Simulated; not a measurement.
**BN: biaxial against axial strain**

The task, for BN: map the energy over biaxial and axial strain.

Program: an electronic-structure code. Level of theory: DFT PBE, scalar-relativistic, plane waves, PAW. These are calculated values, not measurements.

**Experimental background.**

Q: Is the gap direct or indirect, and at what energy does it appear?

A: In bulk crystals it is indirect. Photoluminescence at 8 K from crystals grown at high pressure and temperature shows phonon-assisted lines at 5.76, 5.79, 5.86 and 5.89 eV, which the authors take as proof of an indirect gap [3]. Reflectance of a bulk crystal at 10 K has a maximum at 6.1 eV, assigned to direct excitons [6]. A film laid down on sapphire by pulsed laser deposition absorbs most strongly near 214 nm at room temperature, and a Tauc plot was read as a direct gap of about 5.95 eV [8]. That reading is doubtful as a band gap, since the Tauc construction assumes band-to-band absorption without excitonic effects and the edge here is strongly excitonic. An exciton lies below the quasiparticle gap of its own kind, direct or indirect, by its binding energy, some tenths of an eV, and the phonon-assisted lines lie lower still by the energy of the emitted phonon.

Q: How wide are the valence bands?

A: Angle-resolved photoemission at 25 K, on a bulk-like flake exfoliated onto Nb-doped TiO₂, gives 6.8 eV for the π band and 19.4 eV for the π and σ bands together [5].

Q: What are the zone-centre phonon frequencies?

A: The high-frequency in-plane E₂g Raman mode lies at 1366.6 ± 0.2 cm⁻¹ as a mean over six bulk crystals [1], and at 1365.46 ± 0.04 cm⁻¹ in a floating-zone crystal of natural isotopic composition at 295 K [2]. The difference of 1.1 cm⁻¹ exceeds both stated errors and may come from spectrometer calibration. The interlayer shear mode of the same floating-zone crystal is at 51.78 ± 0.09 cm⁻¹ [2]. The infrared-active in-plane E₁u TO mode, fitted to room-temperature reflectance of three epitaxial films on sapphire between 8 and 60 nm thick, falls between 1367.15 and 1368.66 cm⁻¹ [7]; strain may contribute to this spread.

Q: How strongly do the layers bind?

A: Force microscopy on small mesas in ambient air at room temperature gives a cohesion energy of 0.326 ± 0.026 J/m² when the layers are pulled apart and 0.372 ± 0.015 J/m² when they are sheared [4]. The authors suggest that a little friction raises the shear result [4]. The first value is therefore the better one to set beside a calculated interlayer binding energy.

Q: What does pressure do?

A: Earlier work quoted in [3] found that the absorption edge moves down by 36 ± 1 meV/GPa up to 2.3 GPa. Other earlier measurements, also quoted there, show the high- and low-frequency E₂g modes rising by about 4 and 5 cm⁻¹/GPa between 0 and 11 GPa, and place the change to wurtzite BN near 13 GPa [3]. That pressure probably marks a kinetic onset on compression, so it is not a test of the enthalpy crossing between the two phases.

Sources

[1] "Raman Signature and Phonon Dispersion of Atomically Thin Boron Nitride" (2020, arXiv:2008.01656)
[2] "Growth of hexagonal BN crystals by traveling-solvent floating zone" (2024, arXiv:2412.17195)
[3] "Spontaneous emission of color centers at 4eV in hexagonal boron nitride under hydrostatic pressure" (2019, arXiv:1905.07985)
[4] "Direct measurements of interfacial adhesion in 2D materials and van der Waals heterostructures in ambient air" (2020, doi:10.1038/s41467-020-19411-7)
[5] "Electronic Structure of Exfoliated and Epitaxial Hexagonal Boron Nitride" (2018, arXiv:1807.11252)
[6] "Direct band-gap crossover in epitaxial monolayer boron nitride" (2019, doi:10.1038/s41467-019-10610-5)
[7] "Temperature induced giant shift of phonon energy in epitaxial boron nitride layers" (2022, arXiv:2204.12905)
[8] "Unidirectional domain growth of hexagonal boron nitride thin films" (2022, arXiv:2208.09469)

The runs below aren't set against these values.

## Step 1: The starting structure

Symmetry: P6_3/mmc, No. 194, hexagonal system. The conventional cell has a = 2.504 Å, b = 2.504 Å, c = 6.661 Å, α = 90.00°, β = 90.00°, γ = 120.00°. B (site symmetry -6m2) has 3 N at 1.45 Å in its first shell of neighbours. N (site symmetry -6m2) has 3 B at 1.45 Å in its first shell of neighbours.

As a file:

```cif
data_structure
_symmetry_space_group_name_H-M 'P 1'
_symmetry_Int_Tables_number 1
_cell_length_a 2.5040
_cell_length_b 2.5040
_cell_length_c 6.6612
_cell_angle_alpha 90.000
_cell_angle_beta 90.000
_cell_angle_gamma 120.000
_cell_volume 36.17
loop_
_atom_site_label
_atom_site_type_symbol
_atom_site_fract_x
_atom_site_fract_y
_atom_site_fract_z
_atom_site_occupancy
B1 B 0.33333 0.66667 0.25000 1
B2 B 0.66667 0.33333 0.75000 1
N1 N 0.33333 0.66667 0.75000 1
N2 N 0.66667 0.33333 0.25000 1
```

The cell is taken as given, not relaxed at this level.

## Step 2: The reference cell

Reference values: F = -1084.8094 eV; pressure 3.32 GPa; largest force 0.000 eV/Å; gap on the mesh 4.29 eV. It was computed beforehand with the settings of the runs below.

## Step 3: The scan: biaxial against axial strain

The cell is strained by p along both x and y and by q along z, with fractional coordinates fixed.

## Step 4: At p = -0.050, q = -0.050

Input file input.yaml:

```yaml
crystal:
  lattice:
    - [2.3787921191, 0.0, 0.0]
    - [-1.1893960596, 2.0600944054, 0.0]
    - [0.0, 0.0, 6.32814]
  atoms:
    - { symbol: B, position: [0.3333333333, 0.6666666667, 0.25] }
    - { symbol: B, position: [0.6666666667, 0.3333333333, 0.75] }
    - { symbol: "N", position: [0.3333333333, 0.6666666667, 0.75] }
    - { symbol: "N", position: [0.6666666667, 0.3333333333, 0.25] }
basis:
  ecutwfc: 420
kpoints:
  mp_grid: { grid: [12, 12, 4] }
hamiltonian:
  xc: pbe
scf:
  occupations: { method: gaussian, width: 0.05 }
output:
  forces: true
  stress: true
  eigenvalues: true
```

Started as:

```console
$ dft run input.yaml --threads 1 --pin off --max-ram 2560MiB --backend cpu --events-out ev --progress --plain --runs-dir out
```

Output, shortened:

```text
Warning: RAYON_NUM_THREADS=1 ignored (pool sized by the plan → 1); use --threads N
[...]
Pseudopotentials: kind: paw
Pseudopotential: B, paw, valence charge 3, recommended cutoff 420 eV (normal), B.paw
Pseudopotential: N, paw, valence charge 5, recommended cutoff 420 eV (normal), N.paw
Functional definition: PBE
[...]
Crystal: 4 atoms, lattice volume = 31.011 Å³
Basis set: ecut = 420 eV, 585 PW (Γ), exchange–correlation on 32×32×90 points (8 copies of the dense FFT grid, shifted against one another)
Bands: 12, of which v1, the nominal top of the filled ones, is band 8 counted from 1 (7 counted from 0)
Symmetry: 24 space group operations
Space group: P63/mmc (ITA 194), of the structure as read, at distance tolerance 3.1e-5 Å
[...]
SCF converged after 6 iterations
Free energy (F): -1083.986868 eV
[...]
E sigma→0 (E₀):  -1083.986868 eV
Fermi energy:    8.480377 eV
[...]
--- Forces (eV/Å), atoms counted from 1 ---
  atom   1  B     -0.00000000    -0.00000000     0.00000000
  atom   2  B     -0.00000000     0.00000000     0.00000000
  atom   3  N     -0.00000000    -0.00000000     0.00000000
  atom   4  N      0.00000000     0.00000000     0.00000000
[...]
--- Stress (GPa, compression-positive) ---
       77.017160      -0.000000       0.000000
        0.000000      77.017160       0.000000
        0.000000       0.000000       5.647808
  P = ⅓ Tr σ = 53.2274 GPa (532.274 kbar)
--- Band table (eV; the first three rows and the last of 57) ---
  k-point 0: bands = ["-12.5333", "-12.1314", "-0.9881", "1.5535", "5.1363", "5.1363", "5.1827", "5.1827", "11.7846", "17.7160", "19.1578", "19.1578"]
[...]
```

Wall time 1.5 s (1 thread of Arm Neoverse V1, shared host); peak memory 0.28 GiB.

## Step 5: Point p = -0.050, q = 0.000

input.yaml: that of step 4 with these lines changed.

```diff
@@ -4,3 +4,3 @@
     - [-1.1893960596, 2.0600944054, 0.0]
-    - [0.0, 0.0, 6.32814]
+    - [0.0, 0.0, 6.6612]
   atoms:
```

Started as:

```console
$ dft run input.yaml --threads 1 --pin off --max-ram 2560MiB --backend cpu --events-out ev --progress --plain --runs-dir out
```

Output, shortened:

```text
[...]
SCF converged after 6 iterations
Free energy (F): -1084.030502 eV
[...]
E sigma→0 (E₀):  -1084.030502 eV
Fermi energy:    7.934703 eV
[...]
--- Forces (eV/Å), atoms counted from 1 ---
  atom   1  B      0.00000000    -0.00000000    -0.00000000
  atom   2  B     -0.00000000     0.00000000     0.00000000
  atom   3  N      0.00000000     0.00000000     0.00000000
  atom   4  N     -0.00000000     0.00000000    -0.00000000
[...]
--- Stress (GPa, compression-positive) ---
       73.201596       0.000000       0.000000
        0.000000      73.201596       0.000000
        0.000000       0.000000       3.147375
  P = ⅓ Tr σ = 49.8502 GPa (498.502 kbar)
--- Band table (eV; the first three rows and the last of 57) ---
  k-point 0: bands = ["-13.0616", "-12.7890", "-1.3384", "0.6419", "4.5471", "4.5471", "4.5738", "4.5738", "10.8070", "16.3149", "18.5923", "18.5923"]
[...]
```

Run time: 1.6 s. Hardware: 1 thread of Arm Neoverse V1, shared host; peak memory 0.28 GiB.

## Step 6: Point p = -0.050, q = 0.050

input.yaml: that of step 5 with these lines changed.

```diff
@@ -4,3 +4,3 @@
     - [-1.1893960596, 2.0600944054, 0.0]
-    - [0.0, 0.0, 6.6612]
+    - [0.0, 0.0, 6.99426]
   atoms:
```

Started as:

```console
$ dft run input.yaml --threads 1 --pin off --max-ram 2560MiB --backend cpu --events-out ev --progress --plain --runs-dir out
```

Output, shortened:

```text
[...]
SCF converged after 6 iterations
Free energy (F): -1084.054590 eV
[...]
E sigma→0 (E₀):  -1084.054590 eV
Fermi energy:    7.448142 eV
[...]
--- Forces (eV/Å), atoms counted from 1 ---
  atom   1  B     -0.00000000    -0.00000000    -0.00000000
  atom   2  B      0.00000000     0.00000000     0.00000000
  atom   3  N     -0.00000000     0.00000000     0.00000000
  atom   4  N      0.00000000    -0.00000000    -0.00000000
[...]
--- Stress (GPa, compression-positive) ---
       69.755091      -0.000000      -0.000000
       -0.000000      69.755091       0.000000
       -0.000000       0.000000       1.725238
  P = ⅓ Tr σ = 47.0785 GPa (470.785 kbar)
--- Band table (eV; the first three rows and the last of 57) ---
  k-point 0: bands = ["-13.5535", "-13.3690", "-1.6779", "-0.1393", "4.0136", "4.0136", "4.0289", "4.0289", "9.9842", "15.0322", "18.0743", "18.0743"]
[...]
```

It took 1.7 s on 1 thread of Arm Neoverse V1, shared host; peak memory 0.28 GiB.

## Step 7: Point p = 0.000, q = -0.050

input.yaml: that of step 6 with these lines changed.

```diff
@@ -2,5 +2,5 @@
   lattice:
-    - [2.3787921191, 0.0, 0.0]
-    - [-1.1893960596, 2.0600944054, 0.0]
-    - [0.0, 0.0, 6.99426]
+    - [2.5039917043, 0.0, 0.0]
+    - [-1.2519958522, 2.1685204268, 0.0]
+    - [0.0, 0.0, 6.32814]
   atoms:
```

Started as:

```console
$ dft run input.yaml --threads 1 --pin off --max-ram 2560MiB --backend cpu --events-out ev --progress --plain --runs-dir out
```

Output, shortened:

```text
[...]
SCF converged after 6 iterations
Free energy (F): -1084.766261 eV
[...]
E sigma→0 (E₀):  -1084.766261 eV
Fermi energy:    7.400555 eV
[...]
--- Forces (eV/Å), atoms counted from 1 ---
  atom   1  B      0.00000000    -0.00000000     0.00000000
  atom   2  B     -0.00000000     0.00000000     0.00000000
  atom   3  N     -0.00000000    -0.00000000     0.00000000
  atom   4  N     -0.00000000     0.00000000     0.00000000
[...]
--- Stress (GPa, compression-positive) ---
        3.829278      -0.000000       0.000000
       -0.000000       3.829278       0.000000
        0.000000       0.000000       5.006272
  P = ⅓ Tr σ = 4.2216 GPa (42.216 kbar)
--- Band table (eV; the first three rows and the last of 57) ---
  k-point 0: bands = ["-12.5917", "-12.1711", "-1.1752", "1.4886", "3.9316", "3.9316", "3.9907", "3.9907", "10.8631", "16.1364", "16.8128", "16.8128"]
[...]
```

Wall time 1.7 s (1 thread of Arm Neoverse V1, shared host); peak memory 0.29 GiB.

## Step 8: p = 0.000, q = 0.050

input.yaml: that of step 7 with these lines changed.

```diff
@@ -4,3 +4,3 @@
     - [-1.2519958522, 2.1685204268, 0.0]
-    - [0.0, 0.0, 6.32814]
+    - [0.0, 0.0, 6.99426]
   atoms:
```

Started as:

```console
$ dft run input.yaml --threads 1 --pin off --max-ram 2560MiB --backend cpu --events-out ev --progress --plain --runs-dir out
```

Output, shortened:

```text
Warning: RAYON_NUM_THREADS=1 ignored (pool sized by the plan → 1); use --threads N
[...]
[... 4 set-up lines as earlier in the session ...]
[...]
Crystal: 4 atoms, lattice volume = 37.979 Å³
[...]
  atom   3  N      0.00000000    -0.00000000     0.00000000
  atom   4  N     -0.00000000     0.00000000     0.00000000
[...]
--- Stress (GPa, compression-positive) ---
        3.365615      -0.000000       0.000000
       -0.000000       3.365615       0.000000
        0.000000       0.000000       1.577472
  P = ⅓ Tr σ = 2.7696 GPa (27.696 kbar)
--- Band table (eV; the first three rows and the last of 57) ---
  k-point 0: bands = ["-13.5362", "-13.3405", "-1.7896", "-0.1509", "2.8858", "2.8858", "2.9055", "2.9055", "9.1900", "13.9192", "15.8087", "15.8087"]
[...]
```

It took 2 s on 1 thread of Arm Neoverse V1, shared host; peak memory 0.29 GiB.

## Step 9: Point p = 0.050, q = -0.050

input.yaml: that of step 8 with these lines changed.

```diff
@@ -2,5 +2,5 @@
   lattice:
-    - [2.5039917043, 0.0, 0.0]
-    - [-1.2519958522, 2.1685204268, 0.0]
-    - [0.0, 0.0, 6.99426]
+    - [2.6291912895, 0.0, 0.0]
+    - [-1.3145956448, 2.2769464481, 0.0]
+    - [0.0, 0.0, 6.32814]
   atoms:
```

Started as:

```console
$ dft run input.yaml --threads 1 --pin off --max-ram 2560MiB --backend cpu --events-out ev --progress --plain --runs-dir out
```

Output, shortened:

```text
[...]
SCF converged after 6 iterations
Free energy (F): -1084.309682 eV
[...]
E sigma→0 (E₀):  -1084.309682 eV
Fermi energy:    6.438477 eV
[...]
--- Forces (eV/Å), atoms counted from 1 ---
  atom   1  B      0.00000000    -0.00000000     0.00000000
  atom   2  B     -0.00000000     0.00000000     0.00000000
  atom   3  N     -0.00000000    -0.00000000     0.00000000
  atom   4  N      0.00000000     0.00000000     0.00000000
[...]
--- Stress (GPa, compression-positive) ---
      -41.204928      -0.000000       0.000000
       -0.000000     -41.204928       0.000000
        0.000000       0.000000       4.176586
  P = ⅓ Tr σ = -26.0778 GPa (-260.778 kbar)
--- Band table (eV; the first three rows and the last of 57) ---
  k-point 0: bands = ["-12.6218", "-12.1839", "-1.3599", "1.4018", "2.9227", "2.9227", "2.9978", "2.9978", "9.7984", "14.3091", "14.4670", "14.7547"]
[...]
```

Run time: 1.8 s. Hardware: 1 thread of Arm Neoverse V1, shared host; peak memory 0.29 GiB.

## Step 10: At p = 0.050, q = 0.000

input.yaml: that of step 9 with these lines changed.

```diff
@@ -4,3 +4,3 @@
     - [-1.3145956448, 2.2769464481, 0.0]
-    - [0.0, 0.0, 6.32814]
+    - [0.0, 0.0, 6.6612]
   atoms:
```

Started as:

```console
$ dft run input.yaml --threads 1 --pin off --max-ram 2560MiB --backend cpu --events-out ev --progress --plain --runs-dir out
```

Output, shortened:

```text
[...]
SCF converged after 6 iterations
Free energy (F): -1084.349668 eV
[...]
E sigma→0 (E₀):  -1084.349668 eV
Fermi energy:    5.919002 eV
[...]
--- Forces (eV/Å), atoms counted from 1 ---
  atom   1  B      0.00000000    -0.00000000     0.00000000
  atom   2  B      0.00000000     0.00000000     0.00000000
  atom   3  N     -0.00000000    -0.00000000     0.00000000
  atom   4  N      0.00000000     0.00000000     0.00000000
[...]
--- Stress (GPa, compression-positive) ---
      -39.341519      -0.000000       0.000000
       -0.000000     -39.341519       0.000000
        0.000000       0.000000       2.410590
  P = ⅓ Tr σ = -25.4241 GPa (-254.241 kbar)
--- Band table (eV; the first three rows and the last of 57) ---
  k-point 0: bands = ["-13.0739", "-12.7729", "-1.6380", "0.5476", "2.4122", "2.4122", "2.4570", "2.4570", "8.9905", "13.5327", "13.6666", "14.2704"]
[...]
```

Wall time 2 s (1 thread of Arm Neoverse V1, shared host); peak memory 0.29 GiB.

## Step 11: Point p = 0.050, q = 0.050

input.yaml: that of step 10 with these lines changed.

```diff
@@ -4,3 +4,3 @@
     - [-1.3145956448, 2.2769464481, 0.0]
-    - [0.0, 0.0, 6.6612]
+    - [0.0, 0.0, 6.99426]
   atoms:
```

Started as:

```console
$ dft run input.yaml --threads 1 --pin off --max-ram 2560MiB --backend cpu --events-out ev --progress --plain --runs-dir out
```

Output, shortened:

```text
[...]
SCF converged after 6 iterations
Free energy (F): -1084.372512 eV
[...]
E sigma→0 (E₀):  -1084.372512 eV
Fermi energy:    5.465187 eV
[...]
--- Forces (eV/Å), atoms counted from 1 ---
  atom   1  B     -0.00000000    -0.00000000     0.00000000
  atom   2  B      0.00000000     0.00000000     0.00000000
  atom   3  N     -0.00000000    -0.00000000     0.00000000
  atom   4  N      0.00000000     0.00000000     0.00000000
[...]
--- Stress (GPa, compression-positive) ---
      -37.564131       0.000000       0.000000
        0.000000     -37.564131       0.000000
        0.000000       0.000000       1.346167
  P = ⅓ Tr σ = -24.5940 GPa (-245.940 kbar)
--- Band table (eV; the first three rows and the last of 57) ---
  k-point 0: bands = ["-13.4974", "-13.2912", "-1.9090", "-0.1854", "1.9460", "1.9460", "1.9738", "1.9738", "8.3038", "12.6570", "13.0381", "13.8231"]
[...]
```

It took 1.9 s on 1 thread of Arm Neoverse V1, shared host; peak memory 0.29 GiB.

## Step 12: p = -0.050, q = -0.025

input.yaml: that of step 11 with these lines changed.

```diff
@@ -2,5 +2,5 @@
   lattice:
-    - [2.6291912895, 0.0, 0.0]
-    - [-1.3145956448, 2.2769464481, 0.0]
-    - [0.0, 0.0, 6.99426]
+    - [2.3787921191, 0.0, 0.0]
+    - [-1.1893960596, 2.0600944054, 0.0]
+    - [0.0, 0.0, 6.49467]
   atoms:
```

Started as:

```console
$ dft run input.yaml --threads 1 --pin off --max-ram 2560MiB --backend cpu --events-out ev --progress --plain --runs-dir out
```

Output, shortened:

```text
[...]
SCF converged after 6 iterations
Free energy (F): -1084.011820 eV
[...]
E sigma→0 (E₀):  -1084.011820 eV
Fermi energy:    8.198408 eV
[...]
--- Forces (eV/Å), atoms counted from 1 ---
  atom   1  B      0.00000000     0.00000000     0.00000000
  atom   2  B     -0.00000000    -0.00000000     0.00000000
  atom   3  N      0.00000000    -0.00000000     0.00000000
  atom   4  N     -0.00000000     0.00000000     0.00000000
[...]
--- Stress (GPa, compression-positive) ---
       75.056294       0.000000       0.000000
        0.000000      75.056294       0.000000
        0.000000       0.000000       4.225600
  P = ⅓ Tr σ = 51.4461 GPa (514.461 kbar)
--- Band table (eV; the first three rows and the last of 57) ---
  k-point 0: bands = ["-12.8021", "-12.4709", "-1.1643", "1.0794", "4.8343", "4.8343", "4.8707", "4.8707", "11.2739", "17.0021", "18.8688", "18.8688"]
[...]
```

It took 1.6 s on 1 thread of Arm Neoverse V1, shared host; peak memory 0.28 GiB.

## Step 13: p = -0.050, q = 0.025

input.yaml: that of step 12 with these lines changed.

```diff
@@ -4,3 +4,3 @@
     - [-1.1893960596, 2.0600944054, 0.0]
-    - [0.0, 0.0, 6.49467]
+    - [0.0, 0.0, 6.82773]
   atoms:
```

Started as:

```console
$ dft run input.yaml --threads 1 --pin off --max-ram 2560MiB --backend cpu --events-out ev --progress --plain --runs-dir out
```

Output, shortened:

```text
Warning: RAYON_NUM_THREADS=1 ignored (pool sized by the plan → 1); use --threads N
[...]
[... 4 set-up lines as earlier in the session ...]
[...]
Crystal: 4 atoms, lattice volume = 33.460 Å³
[...]
  atom   3  N      0.00000000    -0.00000000     0.00000000
  atom   4  N     -0.00000000     0.00000000     0.00000000
[...]
--- Stress (GPa, compression-positive) ---
       71.435053      -0.000000       0.000000
        0.000000      71.435053       0.000000
        0.000000       0.000000       2.331225
  P = ⅓ Tr σ = 48.4004 GPa (484.004 kbar)
--- Band table (eV; the first three rows and the last of 57) ---
  k-point 0: bands = ["-13.3120", "-13.0877", "-1.5091", "0.2375", "4.2739", "4.2739", "4.2943", "4.2943", "10.3786", "15.6584", "18.3277", "18.3277"]
[...]
```

It took 1.6 s on 1 thread of Arm Neoverse V1, shared host; peak memory 0.28 GiB.

## Step 14: p = -0.025, q = -0.050

input.yaml: that of step 13 with these lines changed.

```diff
@@ -2,5 +2,5 @@
   lattice:
-    - [2.3787921191, 0.0, 0.0]
-    - [-1.1893960596, 2.0600944054, 0.0]
-    - [0.0, 0.0, 6.82773]
+    - [2.4413919117, 0.0, 0.0]
+    - [-1.2206959559, 2.1143074161, 0.0]
+    - [0.0, 0.0, 6.32814]
   atoms:
@@ -22 +22,5 @@
   eigenvalues: true
+  write_density: true
+  write_potential: true
+  elf: true
+  volumetric_format: npy
```

Started as:

```console
$ dft run input.yaml --threads 1 --pin off --max-ram 2560MiB --backend cpu --events-out ev --progress --plain --runs-dir out
```

Output, shortened:

```text
Warning: RAYON_NUM_THREADS=1 ignored (pool sized by the plan → 1); use --threads N
[...]
[... 4 set-up lines as earlier in the session ...]
[...]
Crystal: 4 atoms, lattice volume = 32.665 Å³
[...]
  atom   3  N      0.00000000     0.00000000     0.00000000
  atom   4  N     -0.00000000    -0.00000000     0.00000000
[...]
--- Stress (GPa, compression-positive) ---
       36.168875       0.000000       0.000000
       -0.000000      36.168875       0.000000
        0.000000       0.000000       5.351432
  P = ⅓ Tr σ = 25.8964 GPa (258.964 kbar)
--- Band table (eV; the first three rows and the last of 57) ---
  k-point 0: bands = ["-12.5673", "-12.1557", "-1.0818", "1.5239", "4.5064", "4.5064", "4.5587", "4.5587", "11.3349", "16.9448", "17.9454", "17.9454"]
[...]
```

It took 2.2 s on 1 thread of Arm Neoverse V1, shared host; peak memory 0.29 GiB.

Density in a lattice plane of the grid's cell (edges 2.44 and 6.33 Å, at 0.333 of the third edge), which holds B and N.

Ten even steps from '0' (0.04 e/Å³) to '9' (3.73 e/Å³):
```
0000000000
0000000000
1111110001
2222211112
2333221022
2222211112
1111110001
0000000000
0000000000
0000000000
0000000000
0000000000
1000123321
2111358864
2112489995
2111358864
1000123321
0000000000
0000000000
0000000000
```
Columns run along the first of these edges and rows up along the second, over one cell in 10 and 20 even steps from the bottom left corner. Atoms in the plane (fractional): B at (0.67, 0.75), N at (0.67, 0.25).

ELF in the same plane.

Ten even steps from ' ' (0.01) to '@' (0.82):
```
..........        ..
==========--::::----
##########++::::==**
@@%%%%%%%%++..  --##
@@%%%%@@%%==    ::%%
@@%%%%%%%%++..  --##
##########++::::==**
==========--::::----
..........        ..
                    
..      ..::------::
==::::--**##%%%%##**
##==--**%%@@@@@@@@@@
@@++==##@@%%**++%%@@
@@++==%%@@##..  ++@@
@@++==##@@%%**++%%@@
##==--**%%@@@@@@@@@@
==::::--**##%%%%##**
..      ..::------::
                    
```
Columns run along the first of these edges and rows up along the second, over one cell in 10 and 20 even steps from the bottom left corner. Atoms in the plane (fractional): B at (0.67, 0.75), N at (0.67, 0.25).

Both are smooth fields of the valence electrons: close to the nuclei they are not physical.

Maxima of ELF outside the ion cores: 0.92 on the N–B line, 0.7 Å from N.

[end of part 1 of 2]
